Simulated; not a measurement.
# InGaAs2: other elements on the same sites, part 2 of 3

Aim: put other elements on the sites of InGaAs2 (In → B), relax each crystal within the symmetry of the start, and see how size, gap and stability follow.

DFT r2SCAN, scalar-relativistic, plane waves, PAW. Earlier steps stand in the parts before.

## Step 5: The relaxation (GaBAs2)

File input.yaml:

```yaml
crystal:
  lattice:
    - [1.8471082109, 1.0664284228, 6.1356594982]
    - [-1.8471082109, 1.0664284228, 6.1356594982]
    - [0.0, -2.1328568455, 6.1356594982]
  atoms:
    - { symbol: B, position: [0.6231080664, 0.6231080664, 0.6231080664] }
    - { symbol: Ga, position: [0.1242766263, 0.1242766263, 0.1242766263] }
    - { symbol: As, position: [-0.0080926862, -0.0080926862, -0.0080926862] }
    - { symbol: As, position: [0.5107089935, 0.5107089935, 0.5107089935] }
basis:
  ecutwfc: 500
kpoints:
  mp_grid: { grid: [12, 12, 12] }
hamiltonian:
  xc: r2scan
scf:
  occupations: { method: gaussian, width: 0.02 }
output:
  forces: true
  stress: true
  eigenvalues: true
relax:
  adjacent_minimum: "off"
  f_tol: 0.01
  max_steps: 60
  cell: { stress_tol: 0.1 }
```

Started as:

```
$ dft run input.yaml --threads 1 --pin off --max-ram 2560MiB --backend cpu --events-out ev --progress --plain --runs-dir out
```

What it wrote:

```text
Warning: RAYON_NUM_THREADS=1 ignored (pool sized by the plan → 1); use --threads N
basis.fft_grid_basis auto: the FFT boxes are laid along the combinations [[1, 0, -1], [0, 1, -1], [0, 0, 1]] of the cell's own vectors, 3.694, 3.694 and 6.496 Å long. The dense box has 27×27×48 points. Along the cell's own vectors, as sized, it would have 48×48×48, 3.16 times as many. Of the 6 symmetry operations that the crystal satisfies within crystal.symmetry.tolerance (time reversal apart; of a slab, those that keep its plane) the dense box along the cell's own vectors carries 6, and the one as laid loses 4 of those. basis.fft_grid_basis: typed keeps the cell's own vectors: state it where this run's energies or levels are differenced outside the engine with another run's, or held beside a run that keeps those vectors.
[... 11 set-up lines as earlier in the session ...]
Crystal: 4 atoms, lattice volume = 72.516 Å³
Basis set: ecut = 500 eV, 1865 PW (Γ), FFT grids on a1−a3, a2−a3, a3, exchange–correlation on 108×108×192 points (64 copies of the dense FFT grid, shifted against one another)
Bands: 28, of which v1, the nominal top of the filled ones, is band 23 counted from 1 (22 counted from 0)
[... 1 set-up line as earlier in the session ...]
Space group: R3m (ITA 160), of the structure as read, at distance tolerance 4.2e-5 Å
k-points: 189 of 1728 (time reversal used)
[... 13 set-up lines as earlier in the session ...]
SCF iter   1: F=—  HF=-13676.168802 eV  |F-HF|=—  |Δ(HF+E_count)|=         —  Δρ=7.66e-3  dr2=4.02e-2  dr2_τ=5.85e-2  ethr=1.77e-3  ⟨swp⟩=6.1  Hψ=21913  notcnv=0
preconditioner: auto → Resta (q_TF=auto, 2.529 Å⁻¹)  ε∞=3.6  [insulator: Δε(μ)=0.718 eV  Ē_g=13.808 eV  σ=0.020 eV  W_gap=1.00  n_scr=22 (ndim 8)  ℏωp=22.2 eV  f_vac=0.028  D(μ)=0.00/eV (n_scr^D=0)  ε∞_Penn≈3.6]
SCF iter   2: F=—  HF=-13676.196334 eV  |F-HF|=—  |Δ(HF+E_count)|=   2.75e-2  Δρ=2.35e-3  dr2=3.71e-3  dr2_τ=1.68e-4  ethr=8.74e-5  ⟨swp⟩=3.0  Hψ=12534  notcnv=0  defer=189
SCF iter   3: F=—  HF=-13676.195605 eV  |F-HF|=—  |Δ(HF+E_count)|=   7.29e-4  Δρ=1.62e-3  dr2=1.21e-3  dr2_τ=1.84e-5  ethr=8.07e-6  ⟨swp⟩=2.0  Hψ=8319  notcnv=0  defer=189
SCF iter   4: F=—  HF=-13676.195601 eV  |F-HF|=—  |Δ(HF+E_count)|=   4.42e-6  Δρ=3.80e-4  dr2=9.28e-5  dr2_τ=1.85e-6  ethr=2.63e-6  ⟨swp⟩=2.0  Hψ=8314  notcnv=0  defer=189
SCF iter   5: F=—  HF=-13676.195619 eV  |F-HF|=—  |Δ(HF+E_count)|=   1.87e-5  Δρ=1.34e-4  dr2=1.68e-5  dr2_τ=1.56e-7  ethr=2.02e-7  ⟨swp⟩=2.0  Hψ=9458  notcnv=0  defer=189
SCF iter   6: F=—  HF=-13676.195623 eV  |F-HF|=—  |Δ(HF+E_count)|=   4.21e-6  Δρ=4.55e-5  dr2=2.15e-6  dr2_τ=2.46e-8  ethr=3.66e-8  ⟨swp⟩=2.9  Hψ=9231  notcnv=0  defer=189
SCF iter   7: F=—  HF=-13676.195624 eV  |F-HF|=—  |Δ(HF+E_count)|=   6.23e-7  Δρ=1.29e-5  dr2=1.16e-7  dr2_τ=2.01e-9  ethr=4.68e-9  ⟨swp⟩=2.0  Hψ=6615  notcnv=0  defer=189
SCF iter   8: F=-13676.195624 eV  HF=-13676.195624 eV  |F-HF|=3.92e-9  |Δ(HF+E_count)|=   3.21e-8  Δρ=3.29e-6  dr2=8.43e-9  dr2_τ=1.79e-10  ethr=2.17e-10  ⟨swp⟩=8.9  Hψ=21828  notcnv=0
SCF 1 converged in 8 iterations: F = -13676.195624 eV  dr2 = 8.43e-9
relax step   1: F+E_penalty+E_count = -13676.19562403 eV  Δ(F+E_penalty+E_count) = +0.000e0 eV  max|allowed force component| = 1.692e-2 eV/Å  Δτ_max = 0.0000 Å  P = -0.048 GPa  Ω = 72.516 Å³  (8 SCF iters, dr2 threshold 1.00e-7 eV, accepted)
Crystal: 4 atoms, lattice volume = 72.486 Å³
Basis set: ecut = 500 eV, 1853 PW (Γ), FFT grids on a1−a3, a2−a3, a3, exchange–correlation on 108×108×192 points (64 copies of the dense FFT grid, shifted against one another)
[... 2 set-up lines as earlier in the session ...]
iter 1 solved again at ethr=3.43e-8 eV; its pass at ethr=3.10e-3 eV (dr2=1.58e-5 eV) is discarded
SCF iter   1: F=—  HF=-13676.195598 eV  |F-HF|=—  |Δ(HF+E_count)|=         —  Δρ=1.41e-4  dr2=1.81e-5  dr2_τ=1.11e-5  ethr=3.43e-8  ⟨swp⟩=2.4  Hψ=26573  notcnv=0
preconditioner: auto → Resta (q_TF=auto, 2.529 Å⁻¹)  ε∞=3.6  [insulator: Δε(μ)=0.609 eV  Ē_g=13.670 eV  σ=0.020 eV  W_gap=1.00  n_scr=22 (ndim 8)  ℏωp=22.2 eV  f_vac=0.028  D(μ)=0.00/eV (n_scr^D=0)  ε∞_Penn≈3.6]
SCF iter   2: F=—  HF=-13676.195617 eV  |F-HF|=—  |Δ(HF+E_count)|=   1.96e-5  Δρ=8.60e-5  dr2=5.92e-6  dr2_τ=2.28e-8  ethr=3.43e-8  ⟨swp⟩=2.0  Hψ=6804  notcnv=0
SCF iter   3: F=—  HF=-13676.195616 eV  |F-HF|=—  |Δ(HF+E_count)|=   1.05e-6  Δρ=1.58e-5  dr2=2.22e-7  dr2_τ=4.77e-9  ethr=1.29e-8  ⟨swp⟩=2.1  Hψ=7572  notcnv=0
SCF iter   4: F=-13676.195616 eV  HF=-13676.195616 eV  |F-HF|=1.74e-8  |Δ(HF+E_count)|=   9.80e-8  Δρ=8.25e-6  dr2=5.00e-8  dr2_τ=5.54e-10  ethr=1.94e-10  ⟨swp⟩=5.9  Hψ=22504  notcnv=0
SCF 2 converged in 4 iterations: F = -13676.195616 eV  dr2 = 5.00e-8
relax step   2: F+E_penalty+E_count = -13676.19561618 eV  Δ(F+E_penalty+E_count) = +7.854e-6 eV  max|allowed force component| = 2.992e-2 eV/Å  Δτ_max = 0.0019 Å  P = -0.004 GPa  Ω = 72.486 Å³  energy of the carried Pulay correction = +6.095e-6 eV  (4 SCF iters, dr2 threshold 8.92e-8 eV, rejected (line search))
Crystal: 4 atoms, lattice volume = 72.492 Å³
iter 1 solved again at ethr=1.37e-8 eV; its pass at ethr=3.10e-3 eV (dr2=6.30e-6 eV) is discarded
SCF iter   1: F=—  HF=-13676.195654 eV  |F-HF|=—  |Δ(HF+E_count)|=         —  Δρ=8.24e-5  dr2=6.90e-6  dr2_τ=4.87e-6  ethr=1.37e-8  ⟨swp⟩=2.4  Hψ=26548  notcnv=0
preconditioner: auto → Resta (q_TF=auto, 2.529 Å⁻¹)  ε∞=3.6  [insulator: Δε(μ)=0.615 eV  Ē_g=13.668 eV  σ=0.020 eV  W_gap=1.00  n_scr=22 (ndim 8)  ℏωp=22.2 eV  f_vac=0.028  D(μ)=0.00/eV (n_scr^D=0)  ε∞_Penn≈3.6]
SCF iter   2: F=—  HF=-13676.195663 eV  |F-HF|=—  |Δ(HF+E_count)|=   8.59e-6  Δρ=5.04e-5  dr2=2.03e-6  dr2_τ=9.88e-9  ethr=1.37e-8  ⟨swp⟩=2.0  Hψ=6804  notcnv=0
SCF iter   3: F=—  HF=-13676.195663 eV  |F-HF|=—  |Δ(HF+E_count)|=   2.67e-7  Δρ=1.33e-5  dr2=1.13e-7  dr2_τ=2.65e-9  ethr=4.42e-9  ⟨swp⟩=2.0  Hψ=7749  notcnv=0
SCF iter   4: F=—  HF=-13676.195663 eV  |F-HF|=—  |Δ(HF+E_count)|=   7.42e-8  Δρ=4.87e-6  dr2=1.87e-8  dr2_τ=3.02e-10  ethr=2.46e-10  ⟨swp⟩=2.0  Hψ=7749  notcnv=0
SCF iter   5: F=—  HF=-13676.195663 eV  |F-HF|=—  |Δ(HF+E_count)|=   1.52e-9  Δρ=2.10e-6  dr2=3.97e-9  dr2_τ=3.19e-11  ethr=4.07e-11  ⟨swp⟩=2.0  Hψ=7575  notcnv=0
SCF iter   6: F=—  HF=-13676.195663 eV  |F-HF|=—  |Δ(HF+E_count)|=   1.01e-9  Δρ=5.35e-7  dr2=3.06e-10  dr2_τ=5.49e-12  ethr=8.64e-12  ⟨swp⟩=2.9  Hψ=8743  notcnv=0
SCF iter   7: F=-13676.195663 eV  HF=-13676.195663 eV  |F-HF|=1.09e-11  |Δ(HF+E_count)|=  6.55e-11  Δρ=1.68e-7  dr2=2.57e-11  dr2_τ=4.16e-13  ethr=1.00e-12  ⟨swp⟩=4.3  Hψ=18167  notcnv=0
SCF 3 converged in 7 iterations: F = -13676.195663 eV  dr2 = 2.57e-11
relax step   3: F+E_penalty+E_count = -13676.19566315 eV  Δ(F+E_penalty+E_count) = -3.911e-5 eV  max|allowed force component| = 8.234e-3 eV/Å  Δτ_max = 0.0006 Å  P = -0.012 GPa  Ω = 72.492 Å³  energy of the carried Pulay correction = +4.866e-6 eV  (7 SCF iters, accepted)
[... 1 set-up line as earlier in the session ...]
iter 1 solved again at ethr=2.08e-7 eV; its pass at ethr=3.10e-3 eV (dr2=9.55e-5 eV) is discarded
SCF iter   1: F=—  HF=-13676.195656 eV  |F-HF|=—  |Δ(HF+E_count)|=         —  Δρ=1.40e-6  dr2=5.88e-10  dr2_τ=1.86e-10  ethr=2.08e-7  ⟨swp⟩=3.1  Hψ=33762  notcnv=0
eigensolver tolerance schedule: the retry pair's looser diagonalisation over-reported the residual by 162341.23 of it (diagonalisation noise at an unbounded share of the residual, at the tolerance the schedule requests for it); recorded, not acted on — ethr = c·dr2/N_el stays at c = 1.0e-1
preconditioner: auto → Resta (q_TF=auto, 2.529 Å⁻¹)  ε∞=3.6  [insulator: Δε(μ)=0.616 eV  Ē_g=13.669 eV  σ=0.020 eV  W_gap=1.00  n_scr=22 (ndim 8)  ℏωp=22.2 eV  f_vac=0.028  D(μ)=0.00/eV (n_scr^D=0)  ε∞_Penn≈3.6]
SCF iter   2: F=—  HF=-13676.195657 eV  |F-HF|=—  |Δ(HF+E_count)|=   8.18e-7  Δρ=5.49e-7  dr2=1.04e-10  dr2_τ=1.26e-11  ethr=1.00e-12  ⟨swp⟩=4.1  Hψ=29529  notcnv=0
SCF iter   3: F=-13676.195657 eV  HF=-13676.195657 eV  |F-HF|=1.09e-11  |Δ(HF+E_count)|=  1.46e-10  Δρ=2.86e-7  dr2=2.75e-11  dr2_τ=2.11e-12  ethr=1.00e-12  ⟨swp⟩=4.0  Hψ=17224  notcnv=0
SCF 4 converged in 3 iterations: F = -13676.195657 eV  dr2 = 2.75e-11
relax step   4: F+E_penalty+E_count = -13676.19565682 eV  Δ(F+E_penalty+E_count) = +6.321e-6 eV  max|allowed force component| = 8.235e-3 eV/Å  Δτ_max = 0.0000 Å  P = -0.012 GPa  Ω = 72.492 Å³  stress off target by 4.93e-2 GPa  SCF on the basis re-selected at this cell (its energy is not comparable with the rows above)  (3 SCF iters)
basis re-selected at this cell: Δ(F+E_penalty+E_count) = +6.321e-6 eV, ΔP = -0.000 GPa vs the last step (what re-selecting the basis moved, of the pressure what is left beyond the Pulay correction that the steps carried, after the strain that the cell walked since its last selection, with what the two solves' SCF thresholds leave and, on support functions, any second-order correction that the steps lacked; it is no measure of the basis error at this ecutwfc). This SCF's stress stands 4.93e-2 GPa from its target on what of the cell is left free (relax.cell.stress_tol is 1.00e-1 GPa) and its largest allowed force component is 8.23e-3 eV/Å (relax.f_tol is 1.00e-2 eV/Å): within both
SCF converged after 3 iterations
Free energy (F): -13676.195657 eV
Harris-Foulkes:  -13676.195657 eV  (|F-HF|=1.09e-11)
Internal energy: -13676.195657 eV  (E = F + TS)
E sigma→0 (E₀):  -13676.195657 eV
Fermi energy:    9.997294 eV
--- Per-component energies (eV) ---
  E_band       = -551.436584
  E_kinetic    = 366.985390
  E_local      = -5715.271955  (includes V_loc(G=0)·N_el)
  E_nonlocal   = -901.481941
  E_hartree    = 2970.588771
  E_xc         = -241.728578
  E_vxc        = -268.830396  (∫ρ·V_xc dr)
  E_paw        = -5779.418111  (= ΣΔE_a)
  E_vpaw       = 12.183067  (= ΣTr[D̂ρ^β])
  E_aug_tail   = -0.000052  (compensation charges beyond the density's cutoff)
  E_vtau       = 13.801757  (kinetic-family band-sum trace: ∫τ·v_τ [+ j·A + Jᵃ·Aᵃ] dr)
  E_ewald      = -4372.282853
  E_core_change = -3.586327  (= ΣΔE_core)
  E_smearing   = -0.000000  (= −TS)
  E_closure    = -0.000000  (closes the sum)
  Σ components = -13676.195657   (vs F -13676.195657, Δ=0.00e0)
--- Forces (eV/Å), atoms counted from 1 ---
  atom   1  B      0.00000000    -0.00000000    -0.00823415
  atom   2  Ga     0.00000000    -0.00000000    -0.00179889
  atom   3  As     0.00000000     0.00000000     0.00316699
  atom   4  As     0.00000000     0.00000000     0.00686929
  max |Σ_I F_I| component: 3.24e-6 eV/Å
--- Stress (GPa, compression-positive) ---
        0.006403       0.000000       0.000000
        0.000000       0.006403      -0.000000
        0.000000      -0.000000      -0.049327
  P = ⅓ Tr σ = -0.0122 GPa (-0.122 kbar)
--- Band table (eV; the first three rows and the last of 189) ---
  k-point 0: bands = ["-27.4244", "-27.4221", "-27.4221", "-27.4100", "-27.4100", "-26.6718", "-26.6592", "-26.6592", "-26.6383", "-26.6383", "-6.1156", "-6.0602", "-6.0602", "-5.9501", "-5.9501", "-5.3092", "-2.8863", "1.1296", "7.3396", "7.3396", "8.8414", "9.6891", "9.6891", "10.3050", "11.8228", "12.4848", "12.4848", "13.0927"]
  k-point 1: bands = ["-27.4243", "-27.4221", "-27.4218", "-27.4101", "-27.4100", "-26.6716", "-26.6593", "-26.6592", "-26.6383", "-26.6381", "-6.1189", "-6.0684", "-6.0568", "-5.9533", "-5.9499", "-5.2089", "-2.8198", "1.1989", "6.6512", "7.1997", "8.6441", "8.8558", "9.4150", "10.8764", "12.0775", "12.5079", "12.8279", "13.6097"]
  k-point 2: bands = ["-27.4239", "-27.4220", "-27.4212", "-27.4103", "-27.4099", "-26.6712", "-26.6595", "-26.6590", "-26.6384", "-26.6374", "-6.1407", "-6.0698", "-6.0481", "-5.9604", "-5.9487", "-4.9240", "-2.6309", "1.3842", "5.4379", "6.8643", "7.2288", "8.2749", "8.8412", "11.3971", "12.3794", "12.9008", "13.6204", "13.8140"]
  k-point 188: bands = ["-27.4244", "-27.4221", "-27.4221", "-27.4100", "-27.4100", "-26.6718", "-26.6592", "-26.6592", "-26.6383", "-26.6383", "-6.1372", "-6.0603", "-6.0603", "-5.9500", "-5.9500", "-4.7059", "-4.0689", "3.8184", "4.8339", "7.4951", "7.4951", "9.1683", "9.1683", "10.4295", "12.7263", "13.1509", "13.1509", "14.8563"]
--- Relaxed structure (3 steps of the walk, 2 accepted, 1 SCFs on fresh bases) ---
  F+E_penalty+E_count = -13676.19565682 eV   max|allowed force component| = 8.235e-3 eV/Å   (the final SCF, on the basis selected at the relaxed cell)
  cell:  # Å, volume = 72.4920 Å³
    - [1.8473572265075981, 1.066572192030219, 6.131941107646983]
    - [-1.8473572265075981, 1.066572192030219, 6.131941107646983]
    - [-6.818927423748616e-34, -2.1331443840104685, 6.131941107655676]
  atoms:
    - { symbol: B, position: [0.6231248635188027, 0.6231248635188027, 0.6231248635188027] }
    - { symbol: Ga, position: [0.12428163197516744, 0.12428163197516744, 0.12428163197516741] }
    - { symbol: As, position: [-0.008122758709614765, -0.008122758709614765, -0.008122758709614762] }
    - { symbol: As, position: [0.5107172632156447, 0.5107172632156447, 0.5107172632156446] }
```

Run time: 4.6 min. Hardware: 1 thread of Oxide Virtual Turin-like (Zen 5), shared host; peak memory 0.79 GiB.

Step by step:

| step | energy from step 1 (eV/cell) | largest force component (eV/Å) | pressure (GPa) | volume (Å³) |
| --- | --- | --- | --- | --- |
| 1 | 0.0000 | 0.0169 | -0.05 | 72.52 |
| 2 | 0.0000 | 0.0299 | 0.00 | 72.49 |
| 3 | 0.0000 | 0.0082 | -0.01 | 72.49 |
| 4 | 0.0000 | 0.0082 | -0.01 | 72.49 |

Step 1 is the start. Step 4 repeats the geometry before it on a plane-wave basis chosen anew for that cell, so its energy need not be comparable with the rows above. Step 2 was tried and not accepted.

Lengths and angles in the start's conventional setting:

|  | before | after | change |
| --- | --- | --- | --- |
| a (Å) | 3.694 | 3.695 | 0.0 % |
| b (Å) | 3.694 | 3.695 | 0.0 % |
| c (Å) | 18.407 | 18.396 | -0.1 % |
| volume (Å³/atom) | 18.13 | 18.12 | 0.0 % |
| shortest distance (Å) | 2.069 | 2.068 | -0.1 % |
| space group (0.01 Å) | R3m | R3m | same |

The run keeps the 6 symmetry operations of the start, so it could not have lowered the symmetry.

## Step 6: The gap over the whole zone (GaBAs2)

File input.yaml:

```yaml
crystal:
  lattice:
    - [1.8473572265, 1.066572192, 6.1319411076]
    - [-1.8473572265, 1.066572192, 6.1319411076]
    - [0.0, -2.133144384, 6.1319411077]
  atoms:
    - { symbol: B, position: [0.6231248635, 0.6231248635, 0.6231248635] }
    - { symbol: Ga, position: [0.124281632, 0.124281632, 0.124281632] }
    - { symbol: As, position: [-0.0081227587, -0.0081227587, -0.0081227587] }
    - { symbol: As, position: [0.5107172632, 0.5107172632, 0.5107172632] }
basis:
  ecutwfc: 500
kpoints:
  mp_grid: { grid: [12, 12, 12] }
  band_path: { path: [VBM, CBM], npoints: 2 }
hamiltonian:
  xc: r2scan
scf:
  occupations: { method: gaussian, width: 0.02 }
output:
  forces: true
  stress: true
  eigenvalues: true
checkpoint:
  read: start.run
  write: ck
  compress: false
  write_wavefunctions: false
  write_every: 100000
```

Started as:

```
$ dft run input.yaml --threads 1 --pin off --max-ram 2560MiB --backend cpu --events-out ev --progress --plain --runs-dir out
```

What it wrote:

```text
Warning: RAYON_NUM_THREADS=1 ignored (pool sized by the plan → 1); use --threads N
basis.fft_grid_basis auto: the FFT boxes are laid along the combinations [[1, 0, -1], [0, 1, -1], [0, 0, 1]] of the cell's own vectors, 3.695, 3.695 and 6.492 Å long. The dense box has 27×27×48 points. Along the cell's own vectors, as sized, it would have 48×48×48, 3.16 times as many. Of the 6 symmetry operations that the crystal satisfies within crystal.symmetry.tolerance (time reversal apart; of a slab, those that keep its plane) the dense box along the cell's own vectors carries 6, and the one as laid loses 4 of those. basis.fft_grid_basis: typed keeps the cell's own vectors: state it where this run's energies or levels are differenced outside the engine with another run's, or held beside a run that keeps those vectors.
[... 11 set-up lines as earlier in the session ...]
Crystal: 4 atoms, lattice volume = 72.492 Å³
Basis set: ecut = 500 eV, 1853 PW (Γ), FFT grids on a1−a3, a2−a3, a3, exchange–correlation on 108×108×192 points (64 copies of the dense FFT grid, shifted against one another)
Bands: 28, of which v1, the nominal top of the filled ones, is band 23 counted from 1 (22 counted from 0)
[... 2 set-up lines as earlier in the session ...]
k-points: 189 of 1728 (time reversal used)
[... 10 set-up lines as earlier in the session ...]
Initial density: read from a saved state, or passed on in memory by an earlier SCF of this step, an earlier step, the calling program or the single point that the run made first
[... 2 set-up lines as earlier in the session ...]
iter 1 solved again at ethr=2.08e-7 eV; its pass at ethr=3.10e-3 eV (dr2=9.56e-5 eV) is discarded
SCF iter   1: F=—  HF=-13676.195657 eV  |F-HF|=—  |Δ(HF+E_count)|=         —  Δρ=8.99e-7  dr2=2.69e-10  dr2_τ=7.10e-12  ethr=2.08e-7  ⟨swp⟩=3.1  Hψ=33761  notcnv=0
eigensolver tolerance schedule: the retry pair's looser diagonalisation over-reported the residual by 355196.22 of it (diagonalisation noise at an unbounded share of the residual, at the tolerance the schedule requests for it); recorded, not acted on — ethr = c·dr2/N_el stays at c = 1.0e-1
preconditioner: auto → Resta (q_TF=auto, 2.529 Å⁻¹)  ε∞=3.6  [insulator: Δε(μ)=0.616 eV  Ē_g=13.669 eV  σ=0.020 eV  W_gap=1.00  n_scr=22 (ndim 8)  ℏωp=22.2 eV  f_vac=0.028  D(μ)=0.00/eV (n_scr^D=0)  ε∞_Penn≈3.6]
SCF iter   2: F=-13676.195657 eV  HF=-13676.195657 eV  |F-HF|=4.84e-10  |Δ(HF+E_count)|=   3.15e-8  Δρ=6.99e-7  dr2=1.82e-10  dr2_τ=1.06e-11  ethr=1.00e-12  ⟨swp⟩=6.1  Hψ=21222  notcnv=0
SCF 1 converged in 2 iterations: F = -13676.195657 eV  dr2 = 1.82e-10
NSCF: frozen V_eff on 32 k-points
NSCF: frozen V_eff on 32 k-points
NSCF: frozen V_eff on 32 k-points
NSCF: frozen V_eff on 32 k-points
NSCF: frozen V_eff on 23 k-points
NSCF: frozen V_eff on 4 k-points
NSCF: frozen V_eff on 13 k-points
NSCF: frozen V_eff on 7 k-points
NSCF: frozen V_eff on 13 k-points
NSCF: frozen V_eff on 3 k-points
NSCF: frozen V_eff on 3 k-points
SCF converged after 2 iterations
Free energy (F): -13676.195657 eV
Harris-Foulkes:  -13676.195657 eV  (|F-HF|=4.84e-10)
Internal energy: -13676.195657 eV  (E = F + TS)
E sigma→0 (E₀):  -13676.195657 eV
Fermi energy:    9.997292 eV
--- Per-component energies (eV) ---
  E_band       = -551.436997
  E_kinetic    = 366.985362
  E_local      = -5715.272363  (includes V_loc(G=0)·N_el)
  E_nonlocal   = -901.482025
  E_hartree    = 2970.589137
  E_xc         = -241.728569
  E_vxc        = -268.830380  (∫ρ·V_xc dr)
  E_paw        = -5779.417967  (= ΣΔE_a)
  E_vpaw       = 12.183171  (= ΣTr[D̂ρ^β])
  E_aug_tail   = -0.000052  (compensation charges beyond the density's cutoff)
  E_vtau       = 13.801755  (kinetic-family band-sum trace: ∫τ·v_τ [+ j·A + Jᵃ·Aᵃ] dr)
  E_ewald      = -4372.282853
  E_core_change = -3.586327  (= ΣΔE_core)
  E_smearing   = -0.000000  (= −TS)
  E_closure    = -0.000000  (closes the sum)
  Σ components = -13676.195657   (vs F -13676.195657, Δ=0.00e0)
--- Forces (eV/Å), atoms counted from 1 ---
  atom   1  B      0.00000000    -0.00000000    -0.00823358
  atom   2  Ga     0.00000000    -0.00000000    -0.00179802
  atom   3  As     0.00000000     0.00000000     0.00316540
  atom   4  As     0.00000000     0.00000000     0.00687149
  max |Σ_I F_I| component: 5.28e-6 eV/Å
--- Stress (GPa, compression-positive) ---
        0.006395       0.000000       0.000000
        0.000000       0.006395      -0.000000
        0.000000      -0.000000      -0.049336
  P = ⅓ Tr σ = -0.0122 GPa (-0.122 kbar)
--- Band table (eV; the first three rows and the last of 189) ---
  k-point 0: bands = ["-27.4244", "-27.4221", "-27.4221", "-27.4101", "-27.4101", "-26.6718", "-26.6592", "-26.6592", "-26.6383", "-26.6383", "-6.1157", "-6.0602", "-6.0602", "-5.9502", "-5.9502", "-5.3092", "-2.8863", "1.1296", "7.3396", "7.3396", "8.8414", "9.6891", "9.6891", "10.3050", "11.8228", "12.4848", "12.4848", "13.0926"]
  k-point 1: bands = ["-27.4243", "-27.4221", "-27.4219", "-27.4101", "-27.4100", "-26.6716", "-26.6593", "-26.6592", "-26.6383", "-26.6381", "-6.1189", "-6.0684", "-6.0569", "-5.9534", "-5.9499", "-5.2089", "-2.8198", "1.1989", "6.6512", "7.1997", "8.6441", "8.8558", "9.4150", "10.8764", "12.0775", "12.5079", "12.8279", "13.6096"]
  k-point 2: bands = ["-27.4239", "-27.4220", "-27.4212", "-27.4103", "-27.4099", "-26.6712", "-26.6595", "-26.6590", "-26.6384", "-26.6374", "-6.1407", "-6.0698", "-6.0481", "-5.9604", "-5.9488", "-4.9240", "-2.6309", "1.3842", "5.4379", "6.8643", "7.2288", "8.2749", "8.8412", "11.3971", "12.3794", "12.9008", "13.6204", "13.8140"]
  k-point 188: bands = ["-27.4244", "-27.4221", "-27.4221", "-27.4101", "-27.4101", "-26.6718", "-26.6592", "-26.6592", "-26.6383", "-26.6383", "-6.1372", "-6.0603", "-6.0603", "-5.9501", "-5.9501", "-4.7059", "-4.0689", "3.8184", "4.8339", "7.4951", "7.4951", "9.1683", "9.1683", "10.4295", "12.7263", "13.1509", "13.1509", "14.8563"]
```

Wall time 91 s (1 thread of Oxide Virtual Turin-like (Zen 5), shared host); peak memory 0.74 GiB.

start.run is the saved state of the run that this one goes on from.

bands.tsv puts the valence top at k = (0.000, 0.000, 0.000) and the conduction bottom at (0.000, 0.000, 0.000) (fractions of the reciprocal vectors), 0.616 eV apart.

(Part 2 of 3 ends here.)
